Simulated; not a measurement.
# Ag: Au on the Ag sites, part 3 of 4

Do Ag and Au mix on the Ag sites of Ag? Both end members and a few ordered cells of 6 atoms are relaxed.

DFT PBE, scalar-relativistic, plane waves, PAW.

## (11) x = 0.500: Au on atoms 1 4 5

The input, input.yaml:

```yaml
crystal:
  lattice:
    - [-2.0763857747, 2.0763857747, -4.1527715494]
    - [2.0763857747, 4.1527715494, -2.0763857747]
    - [2.0763857747, -2.0763857747, -4.1527715494]
  atoms:
    - { symbol: Au, position: [0.8333333333, 0.3333333333, 0.5] }
    - { symbol: Ag, position: [0.5, 0.0, 0.5] }
    - { symbol: Ag, position: [0.1666666667, 0.6666666667, 0.5] }
    - { symbol: Au, position: [0.6666666667, 0.6666666667, 0.0] }
    - { symbol: Au, position: [0.3333333333, 0.3333333333, 0.0] }
    - { symbol: Ag, position: [0.0, 0.0, 0.0] }
basis:
  ecutwfc: 420
kpoints:
  mp_grid: { grid: [8, 8, 8] }
hamiltonian:
  xc: pbe
scf:
  occupations: { method: gaussian, width: 0.1 }
output:
  forces: true
  stress: true
  eigenvalues: true
relax:
  adjacent_minimum: "off"
  f_tol: 0.015
  max_steps: 60
  cell: { stress_tol: 0.15 }
```

Run with:

```bash
> dft run input.yaml --threads 1 --pin off --max-ram 2560MiB --backend cpu --events-out ev --progress --plain --runs-dir out
```

What it wrote:

```text
Warning: RAYON_NUM_THREADS=1 ignored (pool sized by the plan → 1); use --threads N
Engine: dft, aarch64-unknown-linux-gnu
Pseudopotentials: kind: paw
Pseudopotential: Au, paw, valence charge 19, recommended cutoff 420 eV (normal), Au.paw
Pseudopotential: Ag, paw, valence charge 19, recommended cutoff 420 eV (normal), Ag.paw
Functional definition: PBE
  parameter kappa = 0.804
  parameter beta = 0.06672455060314922
  exchange = pbe_x(kappa = kappa, mu = beta*pi^2/3)
  correlation = pbe_c(beta = beta)
Crystal: 6 atoms, lattice volume = 107.425 Å³
Basis set: ecut = 420 eV, 2097 PW (Γ), exchange–correlation on 72×72×72 points (8 copies of the dense FFT grid, shifted against one another)
Bands: 69, of which v1, the nominal top of the filled ones, is band 57 counted from 1 (56 counted from 0)
Symmetry: 2 space group operations
Space group: C2 (ITA 5), of the structure as read, at distance tolerance 4.8e-5 Å
k-points: 150 of 512 (time reversal used)
Non-local potential: Au, projectors of the file, l = 0: 3, l = 1: 2, l = 2: 2, l = 3: 1
Non-local potential: Ag, projectors of the file, l = 0: 3, l = 1: 2, l = 2: 2, l = 3: 1
PAW form: soft (Blöchl's): semilocal exchange-correlation on the pseudo side does not see the compensation charge
PAW one-centre angular grid: Au, 590 points (default); XC on 64 Gauss nodes
PAW one-centre angular grid: Ag, 590 points (default); XC on 64 Gauss nodes
Initial density: superposition of atomic densities (neutral atoms: chi_scale 0, normalization atom), corrected by the library's trained network
Initial wavefunctions: pseudopotential atomic-orbital guess
Functional: x = pbe(κ = 0.804, μ = 0.2195149727645171), c = pbe(β = 0.06672455060314922)
SCF iter   1: F=—  HF=-62219.966563 eV  |F-HF|=—  |Δ(HF+E_count)|=         —  Δρ=1.66e-3  dr2=2.17e-3  ethr=1.77e-3  ⟨swp⟩=5.1  Hψ=31796  notcnv=0  defer=345
preconditioner: auto → Kerker (q_TF=auto, 2.755 Å⁻¹)  [metal: Δε(μ)=0.016 eV  Ē_g=10.477 eV  σ=0.100 eV  W_gap=0.09  n_scr=38 (ndim 8)  ℏωp=29.1 eV  f_vac=0.000  D(μ)=1.19/eV (n_scr^D=2)]
SCF iter   2: F=—  HF=-62219.969781 eV  |F-HF|=—  |Δ(HF+E_count)|=   3.22e-3  Δρ=8.16e-4  dr2=4.16e-4  ethr=1.90e-6  ⟨swp⟩=3.1  Hψ=24417  notcnv=0  defer=406
SCF iter   3: F=—  HF=-62219.970050 eV  |F-HF|=—  |Δ(HF+E_count)|=   2.69e-4  Δρ=2.54e-4  dr2=6.05e-5  ethr=3.65e-7  ⟨swp⟩=2.0  Hψ=14457  notcnv=0  defer=406
SCF iter   4: F=—  HF=-62219.970090 eV  |F-HF|=—  |Δ(HF+E_count)|=   3.98e-5  Δρ=5.56e-5  dr2=5.50e-6  ethr=5.31e-8  ⟨swp⟩=2.0  Hψ=17733  notcnv=0  defer=406
SCF iter   5: F=—  HF=-62219.970089 eV  |F-HF|=—  |Δ(HF+E_count)|=   9.75e-7  Δρ=2.56e-5  dr2=9.10e-7  ethr=4.82e-9  ⟨swp⟩=2.1  Hψ=14658  notcnv=0  defer=406
SCF iter   6: F=-62219.970089 eV  HF=-62219.970089 eV  |F-HF|=1.81e-8  |Δ(HF+E_count)|=   1.38e-7  Δρ=7.45e-6  dr2=5.15e-8  ethr=8.77e-11  ⟨swp⟩=8.1  Hψ=49628  notcnv=0
SCF 1 converged in 6 iterations: F = -62219.970089 eV  dr2 = 5.15e-8
relax step   1: F+E_penalty+E_count = -62219.97008911 eV  Δ(F+E_penalty+E_count) = +0.000e0 eV  max|allowed force component| = 1.921e-2 eV/Å  Δτ_max = 0.0000 Å  P = -0.279 GPa  Ω = 107.425 Å³  (6 SCF iters, dr2 threshold 1.00e-7 eV, accepted)
[... 12 lines left out ...]
relax step   2: F+E_penalty+E_count = -62219.97038216 eV  Δ(F+E_penalty+E_count) = -2.931e-4 eV  max|allowed force component| = 1.592e-2 eV/Å  Δτ_max = 0.0066 Å  P = +0.461 GPa  Ω = 106.731 Å³  energy of the carried Pulay correction = +2.617e-4 eV  (5 SCF iters, dr2 threshold 5.46e-7 eV, accepted)
[... 18 lines left out ...]
relax step   4: F+E_penalty+E_count = -62219.97079225 eV  Δ(F+E_penalty+E_count) = +1.037e-4 eV  max|allowed force component| = 3.758e-3 eV/Å  Δτ_max = 0.0000 Å  P = +0.019 GPa  Ω = 107.142 Å³  stress off target by 7.84e-2 GPa  SCF on the basis re-selected at this cell (its energy is not comparable with the rows above)  (5 SCF iters)
[... 1 line left out ...]
SCF converged after 5 iterations
Free energy (F): -62219.970792 eV
Harris-Foulkes:  -62219.970792 eV  (|F-HF|=5.82e-11)
Internal energy: -62219.964989 eV  (E = F + TS)
E sigma→0 (E₀):  -62219.967891 eV
Entropy (-TS):   -0.005803 eV (-0.967 meV/atom)
Fermi energy:    17.818622 eV
--- Per-component energies (eV) ---
  E_band       = -1433.721229
  E_kinetic    = 3393.566733
  E_local      = -12118.409465  (includes V_loc(G=0)·N_el)
  E_nonlocal   = 462.970642
  E_hartree    = 5338.273643
  E_xc         = -1237.436813
  E_vxc        = -1528.736890  (∫ρ·V_xc dr)
  E_paw        = -40826.402840  (= ΣΔE_a)
  E_vpaw       = -2319.664735  (= ΣTr[D̂ρ^β])
  E_aug_tail   = 0.005347  (compensation charges beyond the density's cutoff)
  E_ewald      = -17232.532236
  E_smearing   = -0.005803  (= −TS)
  E_closure    = -0.000000  (closes the sum)
  Σ components = -62219.970792   (vs F -62219.970792, Δ=0.00e0)
--- Forces (eV/Å), atoms counted from 1 ---
  atom   1  Au     0.00166170     0.00166170     0.00000000
  atom   2  Ag    -0.00078899    -0.00078899     0.00000000
  atom   3  Ag     0.00052636     0.00052636     0.00000000
  atom   4  Au    -0.00375826    -0.00375826     0.00000000
  atom   5  Au     0.00291161     0.00291161    -0.00000000
  atom   6  Ag    -0.00055143    -0.00055143     0.00000000
  max |Σ_I F_I| component: 9.86e-7 eV/Å
--- Stress (GPa, compression-positive) ---
       -0.008991      -0.007303      -0.011305
       -0.007303      -0.008991       0.011305
       -0.011305       0.011305       0.075193
  P = ⅓ Tr σ = 0.0191 GPa (0.191 kbar)
--- Band table (eV; the first three rows and the last of 150) ---
[... 4 lines left out ...]
--- Relaxed structure (3 steps of the walk, 3 accepted, 1 SCFs on fresh bases) ---
  F+E_penalty+E_count = -62219.97079225 eV   max|allowed force component| = 3.758e-3 eV/Å   (the final SCF, on the basis selected at the relaxed cell)
  cell:  # Å, volume = 107.1422 Å³
    - [-2.072373248124608, 2.072373248124608, -4.157862512861327]
    - [2.069249039697357, 4.141622287821965, -2.0789312564306637]
    - [2.075176536729187, -2.075176536729187, -4.160665801465906]
  atoms:
    - { symbol: Au, position: [0.8334190459398915, 0.33316190812021684, 0.5] }
    - { symbol: Ag, position: [0.5001157166040376, -0.00023143320807525816, 0.5] }
    - { symbol: Ag, position: [0.16654264001237884, 0.6669147199752424, 0.5] }
    - { symbol: Au, position: [0.6661863084274715, 0.6676273831450571, 0.0] }
    - { symbol: Au, position: [0.3337923182695133, 0.3324153634609733, 8.326672684688674e-17] }
    - { symbol: Ag, position: [-5.6029253292818504e-5, 0.00011205850658563701, 1.563276564934905e-20] }
```

Wall time 7.7 min (1 thread of Arm Neoverse V2, shared host); peak memory 0.94 GiB.

Relaxation path:

| step | energy from step 1 (eV/cell) | largest force component (eV/Å) | pressure (GPa) | volume (Å³) |
| --- | --- | --- | --- | --- |
| 1 | 0.0000 | 0.0192 | -0.28 | 107.43 |
| 2 | -0.0003 | 0.0159 | 0.46 | 106.73 |
| 3 | -0.0008 | 0.0036 | 0.02 | 107.14 |
| 4 | -0.0007 | 0.0038 | 0.02 | 107.14 |

Step 1 is the start. Step 4 repeats the geometry before it on a plane-wave basis chosen anew for that cell, so its energy need not be comparable with the rows above.

Lengths and angles in the start's conventional setting:

|  | before | after | change |
| --- | --- | --- | --- |
| a (Å) | 5.086 | 5.087 | 0.0 % |
| b (Å) | 8.809 | 8.783 | -0.3 % |
| c (Å) | 5.086 | 5.092 | +0.1 % |
| β (°) | 109.47 | 109.62 | +0.1 % |
| volume (Å³/atom) | 17.90 | 17.86 | -0.3 % |
| shortest distance (Å) | 2.936 | 2.920 | -0.6 % |
| space group (0.01 Å) | C2 | C2 | same |

Forces and stress were held to the start's 2 operations: a distortion of lower symmetry was not tested.

## (12) x = 0.667: Au on atoms 1 3 5 6

The input, input.yaml:

```yaml
crystal:
  lattice:
    - [-2.0772646617, 2.0772646617, -4.1545293235]
    - [2.0772646617, 4.1545293235, -2.0772646617]
    - [2.0772646617, -2.0772646617, -4.1545293235]
  atoms:
    - { symbol: Au, position: [0.8333333333, 0.3333333333, 0.5] }
    - { symbol: Ag, position: [0.5, 0.0, 0.5] }
    - { symbol: Au, position: [0.1666666667, 0.6666666667, 0.5] }
    - { symbol: Ag, position: [0.6666666667, 0.6666666667, 0.0] }
    - { symbol: Au, position: [0.3333333333, 0.3333333333, 0.0] }
    - { symbol: Au, position: [0.0, 0.0, 0.0] }
basis:
  ecutwfc: 420
kpoints:
  mp_grid: { grid: [8, 8, 8] }
hamiltonian:
  xc: pbe
scf:
  occupations: { method: gaussian, width: 0.1 }
output:
  forces: true
  stress: true
  eigenvalues: true
relax:
  adjacent_minimum: "off"
  f_tol: 0.015
  max_steps: 60
  cell: { stress_tol: 0.15 }
```

Run with:

```bash
> dft run input.yaml --threads 1 --pin off --max-ram 2560MiB --backend cpu --events-out ev --progress --plain --runs-dir out
```

What it wrote:

```text
Warning: RAYON_NUM_THREADS=1 ignored (pool sized by the plan → 1); use --threads N
[... 9 set-up lines as earlier in the session ...]
Crystal: 6 atoms, lattice volume = 107.561 Å³
Basis set: ecut = 420 eV, 2097 PW (Γ), exchange–correlation on 72×72×72 points (8 copies of the dense FFT grid, shifted against one another)
Bands: 69, of which v1, the nominal top of the filled ones, is band 57 counted from 1 (56 counted from 0)
Symmetry: 4 space group operations
Space group: C2/c (ITA 15), of the structure as read, at distance tolerance 4.8e-5 Å
k-points: 150 of 512
[... 8 set-up lines as earlier in the session ...]
SCF iter   1: F=—  HF=-67778.707673 eV  |F-HF|=—  |Δ(HF+E_count)|=         —  Δρ=1.67e-3  dr2=1.86e-3  ethr=1.77e-3  ⟨swp⟩=5.1  Hψ=32114  notcnv=0  defer=340
preconditioner: auto → Kerker (q_TF=auto, 2.755 Å⁻¹)  [metal: Δε(μ)=0.010 eV  Ē_g=10.406 eV  σ=0.100 eV  W_gap=0.06  n_scr=38 (ndim 8)  ℏωp=29.1 eV  f_vac=0.000  D(μ)=1.20/eV (n_scr^D=2)]
SCF iter   2: F=—  HF=-67778.711297 eV  |F-HF|=—  |Δ(HF+E_count)|=   3.62e-3  Δρ=8.32e-4  dr2=3.29e-4  ethr=1.63e-6  ⟨swp⟩=3.2  Hψ=24480  notcnv=0  defer=405
SCF iter   3: F=—  HF=-67778.711629 eV  |F-HF|=—  |Δ(HF+E_count)|=   3.32e-4  Δρ=2.54e-4  dr2=3.93e-5  ethr=2.88e-7  ⟨swp⟩=2.0  Hψ=14404  notcnv=0  defer=405
SCF iter   4: F=—  HF=-67778.711654 eV  |F-HF|=—  |Δ(HF+E_count)|=   2.55e-5  Δρ=4.47e-5  dr2=3.05e-6  ethr=3.45e-8  ⟨swp⟩=2.0  Hψ=14474  notcnv=0  defer=405
SCF iter   5: F=—  HF=-67778.711654 eV  |F-HF|=—  |Δ(HF+E_count)|=   4.09e-7  Δρ=1.75e-5  dr2=4.18e-7  ethr=2.67e-9  ⟨swp⟩=2.3  Hψ=14383  notcnv=0  defer=405
SCF iter   6: F=-67778.711654 eV  HF=-67778.711654 eV  |F-HF|=8.61e-9  |Δ(HF+E_count)|=   5.51e-8  Δρ=4.41e-6  dr2=2.37e-8  ethr=8.77e-11  ⟨swp⟩=9.4  Hψ=46844  notcnv=0
SCF 1 converged in 6 iterations: F = -67778.711654 eV  dr2 = 2.37e-8
relax step   1: F+E_penalty+E_count = -67778.71165359 eV  Δ(F+E_penalty+E_count) = +0.000e0 eV  max|allowed force component| = 1.184e-2 eV/Å  Δτ_max = 0.0000 Å  P = -0.243 GPa  Ω = 107.561 Å³  (6 SCF iters, dr2 threshold 1.00e-7 eV, accepted)
[... 13 lines left out ...]
relax step   2: F+E_penalty+E_count = -67778.71169499 eV  Δ(F+E_penalty+E_count) = -4.140e-5 eV  max|allowed force component| = 9.527e-3 eV/Å  Δτ_max = 0.0045 Å  P = +0.453 GPa  Ω = 106.957 Å³  energy of the carried Pulay correction = +2.205e-4 eV  (6 SCF iters, dr2 threshold 3.44e-7 eV, rejected (line search))
[... 11 lines left out ...]
relax step   3: F+E_penalty+E_count = -67778.71215310 eV  Δ(F+E_penalty+E_count) = -4.995e-4 eV  max|allowed force component| = 3.288e-4 eV/Å  Δτ_max = 0.0026 Å  P = +0.020 GPa  Ω = 107.331 Å³  energy of the carried Pulay correction = +8.394e-5 eV  (7 SCF iters, accepted)
[... 7 lines left out ...]
relax step   4: F+E_penalty+E_count = -67778.71206595 eV  Δ(F+E_penalty+E_count) = +8.714e-5 eV  max|allowed force component| = 3.256e-4 eV/Å  Δτ_max = 0.0000 Å  P = +0.021 GPa  Ω = 107.331 Å³  stress off target by 6.62e-2 GPa  SCF on the basis re-selected at this cell (its energy is not comparable with the rows above)  (3 SCF iters)
basis re-selected at this cell: Δ(F+E_penalty+E_count) = +8.714e-5 eV, ΔP = +0.001 GPa vs the last step (what re-selecting the basis moved, of the pressure what is left beyond the Pulay correction that the steps carried, after the strain that the cell walked since its last selection, with what the two solves' SCF thresholds leave and, on support functions, any second-order correction that the steps lacked; it is no measure of the basis error at this ecutwfc). This SCF's stress stands 6.62e-2 GPa from its target on what of the cell is left free (relax.cell.stress_tol is 1.50e-1 GPa) and its largest allowed force component is 3.26e-4 eV/Å (relax.f_tol is 1.50e-2 eV/Å): within both
SCF converged after 3 iterations
Free energy (F): -67778.712066 eV
Harris-Foulkes:  -67778.712066 eV  (|F-HF|=3.93e-9)
Internal energy: -67778.706101 eV  (E = F + TS)
E sigma→0 (E₀):  -67778.709084 eV
Entropy (-TS):   -0.005965 eV (-0.994 meV/atom)
Fermi energy:    18.282067 eV
--- Per-component energies (eV) ---
  E_band       = -1413.901478
  E_kinetic    = 3470.692381
  E_local      = -11642.196722  (includes V_loc(G=0)·N_el)
  E_nonlocal   = 457.350844
  E_hartree    = 5069.353744
  E_xc         = -1280.340673
  E_vxc        = -1568.751569  (∫ρ·V_xc dr)
  E_paw        = -46631.128574  (= ΣΔE_a)
  E_vpaw       = -2269.709429  (= ΣTr[D̂ρ^β])
  E_aug_tail   = 0.006398  (compensation charges beyond the density's cutoff)
  E_ewald      = -17222.443499
  E_smearing   = -0.005965  (= −TS)
  E_closure    = 0.000000  (closes the sum)
  Σ components = -67778.712066   (vs F -67778.712066, Δ=0.00e0)
--- Forces (eV/Å), atoms counted from 1 ---
  atom   1  Au    -0.00032560    -0.00032560    -0.00000000
  atom   2  Ag     0.00029524     0.00029524     0.00000000
  atom   3  Au    -0.00026756    -0.00026756    -0.00000000
  atom   4  Ag    -0.00029524    -0.00029524    -0.00000000
  atom   5  Au     0.00032560     0.00032560     0.00000000
  atom   6  Au     0.00026756     0.00026756     0.00000000
  max |Σ_I F_I| component: 0.00e0 eV/Å
--- Stress (GPa, compression-positive) ---
        0.030833      -0.028332       0.015291
       -0.028332       0.030833      -0.015291
        0.015291      -0.015291      -0.000114
  P = ⅓ Tr σ = 0.0205 GPa (0.205 kbar)
--- Band table (eV; the first three rows and the last of 150) ---
  k-point 0: bands = ["-86.9712", "-86.9667", "-86.9605", "-86.9589", "-73.4516", "-73.4470", "-38.4917", "-38.4538", "-38.4505", "-38.4486", "-38.4404", "-38.4092", "-38.4067", "-38.3929", "-38.3732", "-38.3696", "-38.3675", "-38.3555", "-36.9602", "-36.9410", "-36.9319", "-36.9272", "-36.9268", "-36.9089", "9.5213", "11.7219", "12.6031", "12.7068", "12.9757", "13.0315", "13.0510", "13.0580", "13.3313", "13.3471", "13.7346", "13.7729", "13.7880", "13.8118", "13.8223", "13.8598", "13.8748", "14.0166", "14.1034", "14.6955", "14.8810", "14.9351", "14.9834", "15.1813", "15.2161", "15.4794", "15.7678", "15.9261", "15.9371", "16.0917", "16.2762", "17.7260", "20.4636", "20.7150", "21.1513", "22.0088", "22.1720", "22.3426", "22.3569", "24.2024", "24.5591", "25.2688", "25.3263", "27.8795", "27.9727"]
[... 3 lines left out ...]
--- Relaxed structure (3 steps of the walk, 2 accepted, 1 SCFs on fresh bases) ---
  F+E_penalty+E_count = -67778.71206595 eV   max|allowed force component| = 3.256e-4 eV/Å   (the final SCF, on the basis selected at the relaxed cell)
  cell:  # Å, volume = 107.3309 Å³
    - [-2.0804524885819786, 2.0804524885819067, -4.1518222918698875]
    - [2.070616550548236, 4.151069039180098, -2.0759111459099846]
    - [2.076562187244694, -2.0765621871780913, -4.147931990499432]
  atoms:
    - { symbol: Au, position: [0.8336250468291801, 0.3327499063416394, 0.5] }
    - { symbol: Ag, position: [0.49999039999874295, 1.9200002514096552e-5, 0.49999999999999994] }
    - { symbol: Au, position: [0.1664477304162827, 0.6671045391674348, 0.5] }
    - { symbol: Ag, position: [0.6666762666679239, 0.6666474666641526, 1.1102230246251565e-16] }
    - { symbol: Au, position: [0.33304161983748654, 0.33391676032502726, 0.0] }
    - { symbol: Au, position: [0.00021893625038402385, -0.0004378725007680545, -8.838917919245807e-20] }
```

Run time: 4.5 min. Hardware: 1 thread of Arm Neoverse V2, shared host; peak memory 0.93 GiB.

The steps of the relaxation:

```
step  E - E(step 1) (eV/cell)  largest force component (eV/Å)  pressure (GPa)  volume (Å³)
   1                   0.0000                          0.0118           -0.24       107.56
   2                   0.0000                          0.0095            0.45       106.96
   3                  -0.0005                          0.0003            0.02       107.33
   4                  -0.0004                          0.0003            0.02       107.33
```

Step 1 is the start. Step 4 repeats the geometry before it on a plane-wave basis chosen anew for that cell, so its energy need not be comparable with the rows above. Step 2 was tried and not accepted.

Lengths and angles in the start's conventional setting:

|  | before | after | change |
| --- | --- | --- | --- |
| a (Å) | 5.088 | 5.089 | 0.0 % |
| b (Å) | 8.813 | 8.799 | -0.2 % |
| c (Å) | 5.088 | 5.082 | -0.1 % |
| β (°) | 109.47 | 109.38 | -0.1 % |
| volume (Å³/atom) | 17.93 | 17.89 | -0.2 % |
| shortest distance (Å) | 2.938 | 2.928 | -0.3 % |
| space group (0.01 Å) | C2/c | C2/c | same |

Forces and stress were held to the start's 4 operations: a distortion of lower symmetry was not tested.

(Continued in part 4 of 4.)
